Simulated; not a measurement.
# BeGa2C2: from a guess to a relaxed structure, part 2 of 2

Where does this trial cell of BeGa2C2 go when cell and atoms are let free?

DFT PBE, scalar-relativistic, plane waves, PAW. The steps go on from the part before.

## 4. Final relaxation

The end of the coarse run is made exact in the group found at a tolerance of 0.06 Å and reduced to its primitive cell.

Input file input.yaml:

```yaml
crystal:
  lattice:
    - [-1.9449944052, 1.9449944052, 3.7529351195]
    - [1.9449944052, -1.9449944052, 3.7529351195]
    - [1.9449944052, 1.9449944052, -3.7529351195]
  atoms:
    - { symbol: Be, position: [0.0, 0.0, 0.0] }
    - { symbol: Ga, position: [0.25, 0.75, 0.5] }
    - { symbol: Ga, position: [0.75, 0.25, 0.5] }
    - { symbol: C, position: [0.5977688571, 0.5977688571, 0.0] }
    - { symbol: C, position: [0.4022311429, 0.4022311429, 0.0] }
basis:
  ecutwfc: 420
kpoints:
  mp_grid: { grid: [14, 14, 14] }
hamiltonian:
  xc: pbe
scf:
  occupations: { method: gaussian, width: 0.1 }
output:
  forces: true
  stress: true
  eigenvalues: true
  write_density: true
  write_potential: true
  elf: true
  volumetric_format: npy
relax:
  adjacent_minimum: "off"
  f_tol: 0.01
  max_steps: 80
  cell: { stress_tol: 0.05 }
```

Launch:

```sh
$ dft run input.yaml --threads 1 --pin off --max-ram 2560MiB --backend cpu --events-out ev --progress --plain --runs-dir out
```

Log, shortened:

```text
Warning: RAYON_NUM_THREADS=1 ignored (pool sized by the plan → 1); use --threads N
[...]
Pseudopotentials: kind: paw
Pseudopotential: Be, paw, valence charge 2, recommended cutoff 420 eV (normal), Be.paw
Pseudopotential: Ga, paw, valence charge 13, recommended cutoff 420 eV (normal), Ga.paw
Pseudopotential: C, paw, valence charge 4, recommended cutoff 420 eV (normal), C.paw
Functional definition: PBE
[...]
Crystal: 5 atoms, lattice volume = 56.789 Å³
Basis set: ecut = 420 eV, 1113 PW (Γ), exchange–correlation on 64×64×64 points (8 copies of the dense FFT grid, shifted against one another)
Bands: 23, of which v1, the nominal top of the filled ones, is band 18 counted from 1 (17 counted from 0)
Symmetry: 16 space group operations
Space group: I4/mmm (ITA 139), of the structure as read, at distance tolerance 3.8e-5 Å
k-points: 244 of 2744
[...]
        0.000000      -0.026949      -0.000000
        0.000000      -0.000000      -0.027836
  P = ⅓ Tr σ = -0.0272 GPa (-0.272 kbar)
--- Band table (eV; the first three rows and the last of 244) ---
[... band rows left out ...]
[...]
--- Relaxed structure (3 steps of the walk, 3 accepted, 1 SCFs on fresh bases) ---
  F+E_penalty+E_count = -8154.49540908 eV   max|allowed force component| = 7.451e-3 eV/Å   (the final SCF, on the basis selected at the relaxed cell)
  cell:  # Å, volume = 56.6616 Å³
    - [-1.9428713449242692, 1.9428713449242692, 3.7526708800503616]
    - [1.9428713449242692, -1.9428713449242692, 3.7526708800503616]
    - [1.9428713449242692, 1.9428713449242692, -3.7526708800503616]
  atoms:
    - { symbol: Be, position: [1.7333667723463643e-20, 1.733366772346346e-20, -1.6616763417334842e-34] }
    - { symbol: Ga, position: [0.25, 0.75, 0.5] }
    - { symbol: Ga, position: [0.75, 0.25, 0.5] }
    - { symbol: C, position: [0.5981573644455128, 0.5981573644455128, 1.5464821420689344e-34] }
    - { symbol: C, position: [0.40184263555448735, 0.40184263555448735, 1.4680372604743726e-34] }
```

Wall time 1.7 min (1 thread of Intel Xeon Platinum 8259CL at 2.50GHz (Skylake/Cascade Lake), shared host); peak memory 0.64 GiB.

Step by step:

```
step  energy from step 1 (eV/cell)  largest force component (eV/Å)  pressure (GPa)  volume (Å³)
   1                        0.0000                          0.0925           -0.07        56.79
   2                       -0.0002                          0.0682           -0.03        56.74
   3                       -0.0005                          0.0074           -0.02        56.66
   4                       -0.0003                          0.0075           -0.03        56.66
```

Step 1 is the start. Step 4 repeats the geometry before it on a plane-wave basis chosen anew for that cell, so its energy need not be comparable with the rows above.

Lengths and angles in the start's conventional setting:

|  | before | after | change |
| --- | --- | --- | --- |
| a (Å) | 3.890 | 3.886 | -0.1 % |
| b (Å) | 3.890 | 3.886 | -0.1 % |
| c (Å) | 7.506 | 7.505 | 0.0 % |
| volume (Å³/atom) | 11.36 | 11.33 | -0.2 % |
| shortest distance (Å) | 1.468 | 1.473 | +0.4 % |
| space group (0.01 Å) | I4/mmm | I4/mmm | same |

The run keeps the 16 symmetry operations of the start, so it could not have lowered the symmetry.

The maps below are laid out on this run's own conventional cell (a, b, c = 3.886, 3.886, 7.505 Å).

Density in a lattice plane of the grid's cell (edges 3.89 and 7.51 Å, at 0.000 of the third edge), which holds Be and Ga and C.

Ten even steps from ' ' (0.04 e/Å³) to '@' (46.86 e/Å³):
```
                        
                        
                        
          ..::..        
          --@@--        
          ..::..        
                        
                        
                        
                        
                        
                        
                        
          ..::..        
          --@@--        
          ..::..        
                        
                        
                        
                        
```
Columns run along the first of these edges and rows up along the second, over one cell in 12 and 20 even steps from the bottom left corner. Atoms in the plane (fractional): Be at (0.00, 0.00), Ga at (0.50, 0.25), Ga at (0.50, 0.75), C at (0.00, 0.60), C at (0.00, 0.40).

ELF in the same plane.

Ten even steps from ' ' (0.00) to '@' (0.93):
```
  ::++++--::..::--++++::
******++--::::::--++****
======--::::::::::--====
....::::::..  ..::::::..
------::..  --  ..::----
####**--::      ::--**##
**##%%**--::::::--**%%##
  ==##**==::::::--**##==
******==::......::==**##
@@@@**::..      ..::**@@
**##**==::......::==****
  ==##**--::::::==**##==
**##%%**--::::::--**%%##
####**--::      ::--**##
------::..  --  ..::----
....::::::..  ..::::::..
======--::::::::::--====
******++--::::::--++****
  ::++++--::..::--++++::
    --++::..  ..::++--  
```
Columns run along the first of these edges and rows up along the second, over one cell in 12 and 20 even steps from the bottom left corner. Atoms in the plane (fractional): Be at (0.00, 0.00), Ga at (0.50, 0.25), Ga at (0.50, 0.75), C at (0.00, 0.60), C at (0.00, 0.40).

Both are smooth fields of the valence electrons: close to the nuclei they are not physical.

Maxima of ELF outside the ion cores: 0.93 on the C–C line, 0.7 Å from C; 0.83 on the C–Ga line, 0.7 Å from C; 0.82 beside C, off the lines to its neighbours, 0.7 Å from C.

## 5. Changing settings: accuracy high, ecutwfc left out

Input file input.yaml:

```yaml
crystal:
  lattice:
    - [-1.9428713449, 1.9428713449, 3.7526708801]
    - [1.9428713449, -1.9428713449, 3.7526708801]
    - [1.9428713449, 1.9428713449, -3.7526708801]
  atoms:
    - { symbol: Be, position: [0.0, 0.0, 0.0] }
    - { symbol: Ga, position: [0.25, 0.75, 0.5] }
    - { symbol: Ga, position: [0.75, 0.25, 0.5] }
    - { symbol: C, position: [0.5981573644, 0.5981573644, 0.0] }
    - { symbol: C, position: [0.4018426356, 0.4018426356, 0.0] }
kpoints:
  mp_grid: { grid: [14, 14, 14] }
hamiltonian:
  xc: pbe
scf:
  occupations: { method: gaussian, width: 0.1 }
output:
  forces: true
  eigenvalues: true
  stress: true
accuracy: high
```

Launch:

```sh
$ dft run input.yaml --threads 1 --pin off --max-ram 2560MiB --backend cpu --events-out ev --progress --plain --runs-dir out
```

Log, shortened:

```text
Warning: RAYON_NUM_THREADS=1 ignored (pool sized by the plan → 1); use --threads N
[...]
[... 5 set-up lines as earlier in the session ...]
[...]
Crystal: 5 atoms, lattice volume = 56.662 Å³
Basis set: ecut = 420 eV, 1113 PW (Γ), exchange–correlation on 72×72×72 points (8 copies of the dense FFT grid, shifted against one another)
Bands: 23, of which v1, the nominal top of the filled ones, is band 18 counted from 1 (17 counted from 0)
[... 2 set-up lines as earlier in the session ...]
k-points: 244 of 2744
[...]
SCF iter   1: F=—  HF=-8154.500158 eV  |F-HF|=—  |Δ(HF+E_count)|=         —  Δρ=6.66e-3  dr2=3.56e-2  ethr=1.77e-3  ⟨swp⟩=5.2  Hψ=24650  notcnv=0
[...]
SCF iter  10: F=-8154.495409 eV  HF=-8154.495409 eV  |F-HF|=0.00e0  |Δ(HF+E_count)|=  1.82e-11  Δρ=7.07e-8  dr2=1.80e-12  ethr=1.00e-12  ⟨swp⟩=4.1  Hψ=18657  notcnv=0
[...]
SCF converged after 10 iterations
Free energy (F): -8154.495409 eV
[...]
E sigma→0 (E₀):  -8154.493220 eV
Entropy (-TS):   -0.004378 eV (-0.876 meV/atom)
Fermi energy:    10.605068 eV
[...]
--- Forces (eV/Å), atoms counted from 1 ---
  atom   1  Be     0.00000000     0.00000000     0.00000000
  atom   2  Ga     0.00000000     0.00000000     0.00000000
  atom   3  Ga    -0.00000000     0.00000000     0.00000000
  atom   4  C      0.00000000    -0.00000000    -0.00745303
  atom   5  C      0.00000000    -0.00000000     0.00745303
[...]
--- Stress (GPa, compression-positive) ---
       -0.026957      -0.000000       0.000000
       -0.000000      -0.026957      -0.000000
        0.000000       0.000000      -0.027850
  P = ⅓ Tr σ = -0.0273 GPa (-0.273 kbar)
--- Band table (eV; the first three rows and the last of 244) ---
[... band rows left out ...]
[...]
```

It took 32 s on 1 thread of Intel Xeon Platinum 8259CL at 2.50GHz (Skylake/Cascade Lake), shared host; peak memory 0.6 GiB.

| run | ending | energy change | pressure (GPa) | gap (eV) | force (eV/Å) | cycles | time |
| --- | --- | --- | --- | --- | --- | --- | --- |
| step 4 | converged | 0 | 0.0 | 0.00 | 0.01 | - | 1.7 min |
| variant | converged | 0.0 meV/atom | 0.0 | 0.00 | 0.01 | 10 | 32 s |

The changed input (accuracy level) leaves the energy the same to the digits printed.

## 6. Summary of results

This closing draws on all 2 parts. Changes of volume or cell count from the first structure of part 1.

```
                              quantity                                                                      value
symmetry at the end (tolerance 0.05 Å)                                               space group I4/mmm (No. 139)
                     conventional cell  a = 3.886 Å, b = 3.886 Å, c = 7.505 Å, α = 90.00°, β = 90.00°, γ = 90.00°
                                volume                                                              11.33 Å³/atom
              energy over the elements                                                              +1.24 eV/atom
                       gap on the mesh                                                               none (metal)
```

**Reading.** The space group I4/mmm (No. 139) is kept, and the volume per atom shrinks by 20.2 % from the first guess. The formation energy is positive, so the separate elements lie lower. No finished test with a distortion of lower symmetry is shown, so the end may be a saddle point.
